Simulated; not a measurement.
# BGaH4SSe: a few steps of dynamics

Aim: follow BGaH4SSe for 30 steps with a Langevin thermostat (1000 K) and see how far bonds stretch and how energy moves between motion and potential.

Computed with an electronic-structure code, Gaussian basis. Level: r2SCAN/def2-SVP with D3(BJ) dispersion.

## Step 1: Structure used throughout

The structure was relaxed beforehand with PBE0-D4 in a triple-zeta def2 set.

SMILES `[SH][GaH][BH][SeH]`, 8 atoms, charge 0, spin multiplicity 1.

Atoms are counted from 1 here; the program's logs count them from 0.

Bond lengths: S1–Ga2 2.211 Å, S1–H5 1.343 Å, Ga2–B3 2.075 Å, Ga2–H6 1.567 Å, B3–Se4 1.897 Å, B3–H7 1.193 Å, Se4–H8 1.474 Å. Angles: Ga2–S1–H5 95.4°, S1–Ga2–B3 116.3°, S1–Ga2–H6 114.8°, B3–Ga2–H6 128.9°, Ga2–B3–Se4 119.5°, Ga2–B3–H7 122.6°, Se4–B3–H7 117.9°, B3–Se4–H8 99.1°.

Geometry (Å):

```mol
BGaH4SSe
  3D, bonds by distance, orders not assigned

  8  7  0  0  0  0  0  0  0  0999 V2000
   -0.4683    1.6366   -1.9343 S   0  0
    0.3576    1.0166    0.0205 Ga  0  0
    0.3113   -1.0159    0.4368 B   0  0
   -1.3424   -1.8482    0.8514 Se  0  0
   -0.2035    2.9431   -1.7740 H   0  0
    0.9166    2.1882    0.8983 H   0  0
    1.2912   -1.6964    0.4281 H   0  0
   -0.8627   -3.2241    1.0733 H   0  0
  1  2  8  0
  2  3  8  0
  3  4  8  0
  1  5  8  0
  2  6  8  0
  3  7  8  0
  4  8  8  0
M  END
```

## Step 2: Dynamics

Input file in.yaml:

```yaml
crystal:
  periodic: [false, false, false]
  atoms:
    - {symbol: S, position_ang: [-0.468251, 1.636629, -1.934270]}
    - {symbol: Ga, position_ang: [0.357601, 1.016595, 0.020540]}
    - {symbol: B, position_ang: [0.311311, -1.015924, 0.436810]}
    - {symbol: Se, position_ang: [-1.342427, -1.848164, 0.851351]}
    - {symbol: H, position_ang: [-0.203453, 2.943149, -1.773984]}
    - {symbol: H, position_ang: [0.916642, 2.188151, 0.898268]}
    - {symbol: H, position_ang: [1.291217, -1.696361, 0.428054]}
    - {symbol: H, position_ang: [-0.862650, -3.224074, 1.073252]}
basis:
  gaussian: {orbitals: def2-SVP}
hamiltonian: {xc: {name: r2SCAN}, dispersion: d3bj}
md: {timestep: 2 fs, n_steps: 30, ensemble: nvt_langevin, temperature: 1000, initial_velocities: maxwell_boltzmann, friction: 0.01, seed: 949}
```

Started as:

```sh
> dft run in.yaml --threads 4 --pin off --events-out ev --progress --plain --max-ram 10444MiB
```

Log (excerpt; [...] marks lines left out):

```text
Warning: the engine holds no damping parameters fitted to this dispersion correction and functional, so the run takes those fitted to r2scan beside the three-body term, which d3bj leaves out (hamiltonian.dispersion, under Limitations)
Functional definition: r2SCAN
  name "r2SCAN"
  cite "Furness, Kaplan, Ning, Perdew & Sun, J. Phys. Chem. Lett. 11, 8208 (2020) doi:10.1021/acs.jpclett.0c02405"
  cite "Furness, Kaplan, Ning, Perdew & Sun, J. Phys. Chem. Lett. 11, 9248 (2020) doi:10.1021/acs.jpclett.0c03077"
  parent r2scan
[...]
1292 factors; their error is unknown
[...]
mean field -129285.47107304 eV, -4751.1534290946 hartree, gradient 3.7e-5 eV, S^2 0.000000; 0 other end points of the search recorded, 0 dependent functions left out
[...]
reference -129285.47108420 eV, -4751.1534295046 hartree; 45, 45 occupied and 71, 71 virtual orbitals, 1292 factors
md step     0: t =     0.00 fs  T =   875.0 K  F+E_penalty+E_count = -129285.52676158 eV  E_kin = 0.904820 eV  (28 SCF iters)
[...]
md step     7: t =    14.00 fs  T =   470.7 K  F+E_penalty+E_count = -129285.07437963 eV  E_kin = 0.486744 eV  (30 SCF iters, 3 dispersion substeps)
[...]
md step    14: t =    28.00 fs  T =   735.1 K  F+E_penalty+E_count = -129285.09430963 eV  E_kin = 0.760122 eV  (31 SCF iters, 3 dispersion substeps)
[...]
md step    21: t =    42.00 fs  T =   657.8 K  F+E_penalty+E_count = -129285.01228316 eV  E_kin = 0.680196 eV  (31 SCF iters, 3 dispersion substeps)
[...]
md step    28: t =    56.00 fs  T =   651.8 K  F+E_penalty+E_count = -129284.94649596 eV  E_kin = 0.674035 eV  (31 SCF iters, 3 dispersion substeps)
[...]
md step    29: t =    58.00 fs  T =   658.0 K  F+E_penalty+E_count = -129284.93524916 eV  E_kin = 0.680379 eV  (31 SCF iters, 3 dispersion substeps)
[...]
md step    30: t =    60.00 fs  T =   824.2 K  F+E_penalty+E_count = -129285.06401060 eV  E_kin = 0.852267 eV  (28 SCF iters, 3 dispersion substeps)
Total energy: -129285.06402214 eV, -4751.1384702496 hartree
Atom 0 at    -0.666584     1.464970    -1.879142 Å, force     0.370327     0.242126    -0.006361 eV/Å
Atom 1 at     0.549004     1.170426     0.044361 Å, force    -0.803841     0.908896    -1.623599 eV/Å
Atom 2 at     0.141508    -0.558762     0.964604 Å, force     1.035605    -1.334710     1.445173 eV/Å
Atom 3 at    -1.294527    -1.847138     0.952094 Å, force     0.133195     0.871900    -0.280287 eV/Å
Atom 4 at    -0.247578     2.598257    -2.561139 Å, force    -0.005718    -0.589950     0.741626 eV/Å
Atom 5 at     1.471246     2.344367     0.410138 Å, force     0.255674     0.167823     0.138206 eV/Å
Atom 6 at     1.104195    -0.849120     1.756056 Å, force    -1.121577     0.174341    -0.622501 eV/Å
Atom 7 at    -0.833332    -2.503914     2.166018 Å, force     0.136335    -0.440426     0.207743 eV/Å
Dipole moment:     0.177515    -0.139459     0.346575 e Å
```

Run time: 90 s. Hardware: 4 threads of Arm Neoverse V2, shared host.

## Step 3: Frames and traces

One row in 2; energies are counted from the first frame:

| time (fs) | T (K) | potential (meV) | Ga2–H6 (Å) |
| --- | --- | --- | --- |
| 0.0 | 875 | 0.0 | 1.567 |
| 4.0 | 696 | 186.3 | 1.697 |
| 8.0 | 737 | 259.6 | 1.639 |
| 12.0 | 503 | 360.7 | 1.456 |
| 16.0 | 565 | 358.3 | 1.526 |
| 20.0 | 614 | 496.2 | 1.673 |
| 24.0 | 724 | 397.2 | 1.638 |
| 28.0 | 735 | 432.5 | 1.518 |
| 32.0 | 566 | 534.6 | 1.525 |
| 36.0 | 570 | 567.7 | 1.654 |
| 40.0 | 426 | 741.5 | 1.665 |
| 44.0 | 570 | 578.6 | 1.533 |
| 48.0 | 718 | 500.6 | 1.456 |
| 52.0 | 680 | 518.7 | 1.634 |
| 56.0 | 652 | 580.3 | 1.712 |
| 60.0 | 824 | 462.8 | 1.537 |

Positions (Å) and forces (eV/Å) at 60.0 fs:

```xyz
8

S    -0.667    1.465   -1.879    0.370    0.242   -0.006
Ga    0.549    1.170    0.044   -0.804    0.909   -1.624
B     0.142   -0.559    0.965    1.036   -1.335    1.445
Se   -1.295   -1.847    0.952    0.133    0.872   -0.280
H    -0.248    2.598   -2.561   -0.006   -0.590    0.742
H     1.471    2.344    0.410    0.256    0.168    0.138
H     1.104   -0.849    1.756   -1.122    0.174   -0.623
H    -0.833   -2.504    2.166    0.136   -0.440    0.208
```

## Step 4: Summary of results

| quantity | value |
| --- | --- |
| length | 30 steps of 2.0 fs |
| temperature, first and last frame | 875, 824 K |
| temperature, second half | mean 622 K, from 426 to 824 K |
| swing of the potential | 741 meV |
| range of Ga2–H6 | 1.452 to 1.712 Å |

**Reading.** The temperature starts at 875 K and ranges from 426 to 875 K; in so small a system it swings widely. The first value differs from the one set because the log counts other degrees of freedom than the draw of velocities did. Ga2–H6 swings most, by 0.26 Å; no bond breaks. A run of 60 fs gives no averages.
